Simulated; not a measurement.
# SiGeHO (doublet): correlated methods under varied settings at a displaced geometry (v2), part 2 of 2

Gaussian basis; the settings change from run to run. Earlier steps stand in the parts before.

## Step 7: BCCD on UHF/cc-pVDZ

in.yaml reads:

```yaml
crystal:
  periodic: [false, false, false]
  atoms:
    - {symbol: O, position_ang: [0.216538, -1.137081, 0.913502]}
    - {symbol: Ge, position_ang: [-0.050235, 0.065459, -0.793922]}
    - {symbol: Si, position_ang: [0.021741, 0.546024, 1.489457]}
    - {symbol: H, position_ang: [-0.422641, -1.882748, 1.213220]}
basis:
  gaussian: {orbitals: cc-pVDZ}
magnetization: {spin_polarized: true, initial_magnetization: 1}
correlation: {method: bccd, electrons: outside_noble_gas}
output: {forces: true}
```

The run is started by

```
$ dft run in.yaml --threads 1 --pin off --events-out ev --progress --plain --max-ram 2393MiB
```

What it wrote, cut to the lines that bear on the results:

```text
Functional definition: HF
  name "HF"
  cite "Fock, Z. Phys. 61, 126 (1930) doi:10.1007/BF01340294"
  parent pbe
[...]
685 factors; integrals over basis functions are off by at most 1.1e-3 eV
[...]
mean field -66386.63012844 eV, -2439.6636587461 hartree, gradient 2.1e-6 eV, S^2 0.954340; 16 other end points of the search recorded, 0 dependent functions left out
determinant -66386.63012844 eV, -2439.6636587461 hartree, with singles and doubles -66396.50900667 eV, -2440.0267008248 hartree
determinant -66386.20063375 eV, -2439.6478751073 hartree, with singles and doubles -66395.79077959 eV, -2440.0003064665 hartree
determinant -66385.70397429 eV, -2439.6296232088 hartree, with singles and doubles -66395.89880461 eV, -2440.0042763130 hartree
determinant -66385.46950438 eV, -2439.6210065986 hartree, with singles and doubles -66394.71772221 eV, -2439.9608723350 hartree
[...]
20 core orbitals not correlated: weight in the atoms' cores, before any rotation towards them, 0.998 or more for the frozen orbitals, at most 0.002 for the correlated occupied ones
reference -66386.63012844 eV, -2439.6636587461 hartree; 8, 7 occupied and 36, 37 virtual orbitals, 685 factors
second order -8.94038456 eV of doubles, -0.00000000 eV of singles
cycle   1  -9.87125029 eV  change    7.6e-3 eV  update   3.0e-2
[...]
cycle  29  -9.87368103 eV  change   -6.0e-8 eV  update   1.6e-7
[...]
Total energy: -66396.50380947 eV, -2440.0265098313 hartree
Atom 0 at     0.216538    -1.137081     0.913502 Å, force    -1.473780    -2.929478     0.495320 eV/Å
Atom 1 at    -0.050235     0.065459    -0.793922 Å, force    -0.019072    -0.000711    -0.859551 eV/Å
Atom 2 at     0.021741     0.546024     1.489457 Å, force    -0.103451     1.092216     1.023725 eV/Å
Atom 3 at    -0.422641    -1.882748     1.213220 Å, force     1.596303     1.837973    -0.659493 eV/Å
Dipole moment:    -0.180846    -0.219528     0.082582 e Å
```

Run time: 63 s. Hardware: 1 thread of Arm Neoverse V1, shared host; peak memory 0.27 GiB.

From the report: ⟨S²⟩ of the determinant 0.954 (pure doublet: 0.75); correlation -9.8737 eV; largest double amplitude 0.06.

## Step 8: BCCD on UHF/cc-pVDZ

in.yaml: that of step 7 with these lines changed.

```diff
@@ -11,2 +11 @@
 correlation: {method: bccd, electrons: outside_noble_gas}
-output: {forces: true}
```

Same command.

What it wrote, cut to the lines that bear on the results:

```text
Functional definition: HF
  name "HF"
  cite "Fock, Z. Phys. 61, 126 (1930) doi:10.1007/BF01340294"
  parent pbe
[...]
685 factors; integrals over basis functions are off by at most 1.1e-3 eV
[...]
mean field -66386.63012844 eV, -2439.6636587461 hartree, gradient 2.1e-6 eV, S^2 0.954340; 16 other end points of the search recorded, 0 dependent functions left out
determinant -66386.63012844 eV, -2439.6636587461 hartree, with singles and doubles -66396.50900667 eV, -2440.0267008248 hartree
determinant -66386.20063375 eV, -2439.6478751073 hartree, with singles and doubles -66395.79077959 eV, -2440.0003064665 hartree
determinant -66385.70397429 eV, -2439.6296232088 hartree, with singles and doubles -66395.89880461 eV, -2440.0042763130 hartree
determinant -66385.46950438 eV, -2439.6210065986 hartree, with singles and doubles -66394.71772221 eV, -2439.9608723350 hartree
determinant -66384.35640308 eV, -2439.5801008804 hartree, with singles and doubles -66393.88626136 eV, -2439.9303167124 hartree
determinant -66384.11204400 eV, -2439.5711208498 hartree, with singles and doubles -66393.83160763 eV, -2439.9283082250 hartree
determinant -66384.07158653 eV, -2439.5696340650 hartree, with singles and doubles -66393.82817361 eV, -2439.9281820271 hartree
determinant -66383.51296295 eV, -2439.5491050274 hartree, with singles and doubles -66394.15701544 eV, -2439.9402667414 hartree
20 core orbitals not correlated: weight in the atoms' cores, before any rotation towards them, 0.998 or more for the frozen orbitals, at most 0.002 for the correlated occupied ones
reference -66386.63012844 eV, -2439.6636587461 hartree; 8, 7 occupied and 36, 37 virtual orbitals, 685 factors
second order -8.94038456 eV of doubles, -0.00000000 eV of singles
cycle   1  -9.87125029 eV  change    7.6e-3 eV  update   3.0e-2
[...]
cycle  18  -9.87367693 eV  change   -6.1e-6 eV  update   1.5e-5
Total energy: -66396.50380537 eV, -2440.0265096805 hartree
```

Run time: 51 s. Hardware: 1 thread of Arm Neoverse V1, shared host.

From the report: ⟨S²⟩ of the determinant 0.954 (pure doublet: 0.75); correlation -9.8737 eV; largest double amplitude 0.06.

## Step 9: CASSCF(13,7)/6-31G

in.yaml reads:

```yaml
crystal:
  periodic: [false, false, false]
  atoms:
    - {symbol: O, position_ang: [0.216538, -1.137081, 0.913502]}
    - {symbol: Ge, position_ang: [-0.050235, 0.065459, -0.793922]}
    - {symbol: Si, position_ang: [0.021741, 0.546024, 1.489457]}
    - {symbol: H, position_ang: [-0.422641, -1.882748, 1.213220]}
basis:
  gaussian: {orbitals: 6-31G, point_charges: [{charge: 0.50, position_ang: [3.949, -0.671, 0.712]}]}
magnetization: {spin_polarized: false, initial_magnetization: 1}
hamiltonian: {pseudopotentials: {relativity: scalar}}
correlation: {active_space: {window: {electrons: 13, orbitals: 7}, states: [{multiplicity: 2, weights: [1, 1]}], root: 0}}
scf: {lower_state_search: off}
output: {forces: true}
```

Launched as before.

What it wrote, cut to the lines that bear on the results:

```text
Functional definition: HF
  name "HF"
  cite "Fock, Z. Phys. 61, 126 (1930) doi:10.1007/BF01340294"
  parent pbe
[...]
938 factors; integrals over basis functions are off by at most 1.4e-7 eV
[...]
mean field -66865.39235562 eV, -2457.2578460783 hartree, gradient 2.8e-6 eV, S^2 0.750000; 0 other end points of the search recorded, 0 dependent functions left out
reference -66865.39235562 eV, -2457.2578460783 hartree; 28, 27 occupied and 25, 26 virtual orbitals, 938 factors
state -66865.35341980 eV, -2457.2564152133 hartree
state -66864.59229219 eV, -2457.2284442893 hartree
[...]
Total energy: -66865.35341980 eV, -2457.2564152133 hartree
Relativity: scalar
Atom 0 at     0.216538    -1.137081     0.913502 Å, force    -2.607657    -3.752633     0.542833 eV/Å
Atom 1 at    -0.050235     0.065459    -0.793922 Å, force     0.103810    -0.104152    -1.057101 eV/Å
Atom 2 at     0.021741     0.546024     1.489457 Å, force     0.026010     1.877479     1.449506 eV/Å
Atom 3 at    -0.422641    -1.882748     1.213220 Å, force     2.535796     2.012746    -0.937985 eV/Å
Dipole moment:    -0.428146    -0.054761    -0.029783 e Å
Checks for a lower state left out: stability, starts, cluster_reference, orbital_swaps, neighbouring_geometries, increment
```

It took 4.1 s on 1 thread of Arm Neoverse V1, shared host.

From the report: 7 determinants; active occupations (of the averaged states) 2.00, 2.00, 2.00, 2.00, 2.00, 1.50, 1.50.

## Step 10: BCCD on ROHF/STO-3G

in.yaml reads:

```yaml
crystal:
  periodic: [false, false, false]
  atoms:
    - {symbol: O, position_ang: [0.216538, -1.137081, 0.913502]}
    - {symbol: Ge, position_ang: [-0.050235, 0.065459, -0.793922]}
    - {symbol: Si, position_ang: [0.021741, 0.546024, 1.489457]}
    - {symbol: H, position_ang: [-0.422641, -1.882748, 1.213220]}
basis:
  gaussian: {orbitals: STO-3G, fitting: {mean_field: def2-universal-jkfit}}
magnetization: {spin_polarized: false, initial_magnetization: 1}
hamiltonian: {pseudopotentials: {relativity: scalar}}
correlation: {method: bccd, electrons: valence}
accuracy: high
```

The command is unchanged.

What it wrote, cut to the lines that bear on the results:

```text
Functional definition: HF
  name "HF"
  cite "Fock, Z. Phys. 61, 126 (1930) doi:10.1007/BF01340294"
  parent pbe
[...]
489 factors; integrals over basis functions are off by at most 1.6e-2 eV
[...]
mean field -66095.78935636 eV, -2428.9754575112 hartree, gradient 1.7e-8 eV, S^2 0.750000; 5 other end points of the search recorded, 0 dependent functions left out
[...]
determinant -66095.78935636 eV, -2428.9754575112 hartree, with singles and doubles -66099.42756766 eV, -2429.1091593105 hartree
determinant -66094.20146117 eV, -2428.9171034393 hartree, with singles and doubles -66098.82723060 eV, -2429.0870973301 hartree
determinant -66092.82634799 eV, -2428.8665689619 hartree, with singles and doubles -66096.30108374 eV, -2428.9942631454 hartree
determinant -66092.81112903 eV, -2428.8660096755 hartree, with singles and doubles -66096.93887622 eV, -2429.0177015868 hartree
15 core orbitals not correlated: weight in the atoms' cores, before any rotation towards them, 1.000 or more for the frozen orbitals, at most 0.000 for the correlated occupied ones
reference -66095.78935636 eV, -2428.9754575112 hartree; 13, 12 occupied and 5, 6 virtual orbitals, 489 factors
second order -2.81609601 eV of doubles, -0.00933011 eV of singles
cycle   1  -3.61208142 eV  change    2.6e-2 eV  update   3.0e-2
[...]
cycle  44  -3.59594281 eV  change   9.6e-10 eV  update   2.5e-9
Total energy: -66099.38529918 eV, -2429.1076059722 hartree
Relativity: scalar
```

Wall time 5.5 s (1 thread of Arm Neoverse V1, shared host).

From the report: correlation -3.5959 eV; largest double amplitude 0.09.

## Step 11: The runs in one table

Where basis and cores are those of an earlier UCCSDT(Q)/cc-pVDZ run (-66396.9874 eV), and the records show the same count of frozen orbitals and kind of state, the miss against it is given; a blank cell means that this couldn't be shown.

| level | correlated | functions | energy (eV) | from UCCSDT(Q) (meV) | time |
| --- | --- | --- | --- | --- | --- |
| BCCD on ROHF/cc-pVDZ | outside noble gas | 64 | -66396.5031 | 484.2 | 27 s |
| HF (ROHF)/cc-pVDZ |  | 64 | -66386.5330 | 10454.4 | 2.7 s |
| BCCD(T) on UHF/cc-pVDZ (beside a point charge) | outside noble gas | 64 | -66396.9245 |  | 44 s |
| MP2 on ROHF/6-31G | valence | 53 | -66386.3332 |  | 2.2 s |
| NEVPT2(7,6)/6-31G | valence | 53 | -66386.4854 |  | 4.1 s |
| BCCD on UHF/cc-pVDZ | outside noble gas | 64 | -66396.5038 | 483.6 | 63 s |
| BCCD on UHF/cc-pVDZ | outside noble gas | 64 | -66396.5038 | 483.6 | 51 s |
| CASSCF(13,7)/6-31G (lowest root of an average, beside a point charge, relativity set) |  | 53 | -66865.3534 |  | 4.1 s |
| BCCD on ROHF/STO-3G (relativity set) | valence | 33 | -66099.3853 |  | 5.5 s |

## Step 12: Outcome

This closing draws on all 2 parts.

| quantity | value |
| --- | --- |
| runs | 9 |
| quickest | MP2 on ROHF/6-31G, 2.2 s |
| slowest | BCCD on UHF/cc-pVDZ, 63 s |

In words: Total energies in different bases, with other cores or another treatment of relativity can't be set against each other. «valence» and «outside noble gas» are the program's key words; the logs give how many orbitals each freezes, and for Ga to Kr the 3d shell needn't follow the word's plain sense. BCCD on UHF/cc-pVDZ took 28 times as long as MP2 on ROHF/6-31G; the jobs differ in more than the method. Among the correlated runs with a miss given, it spans +484 to +484 meV. Hartree-Fock, CASSCF and CASCI lack dynamic correlation by design.
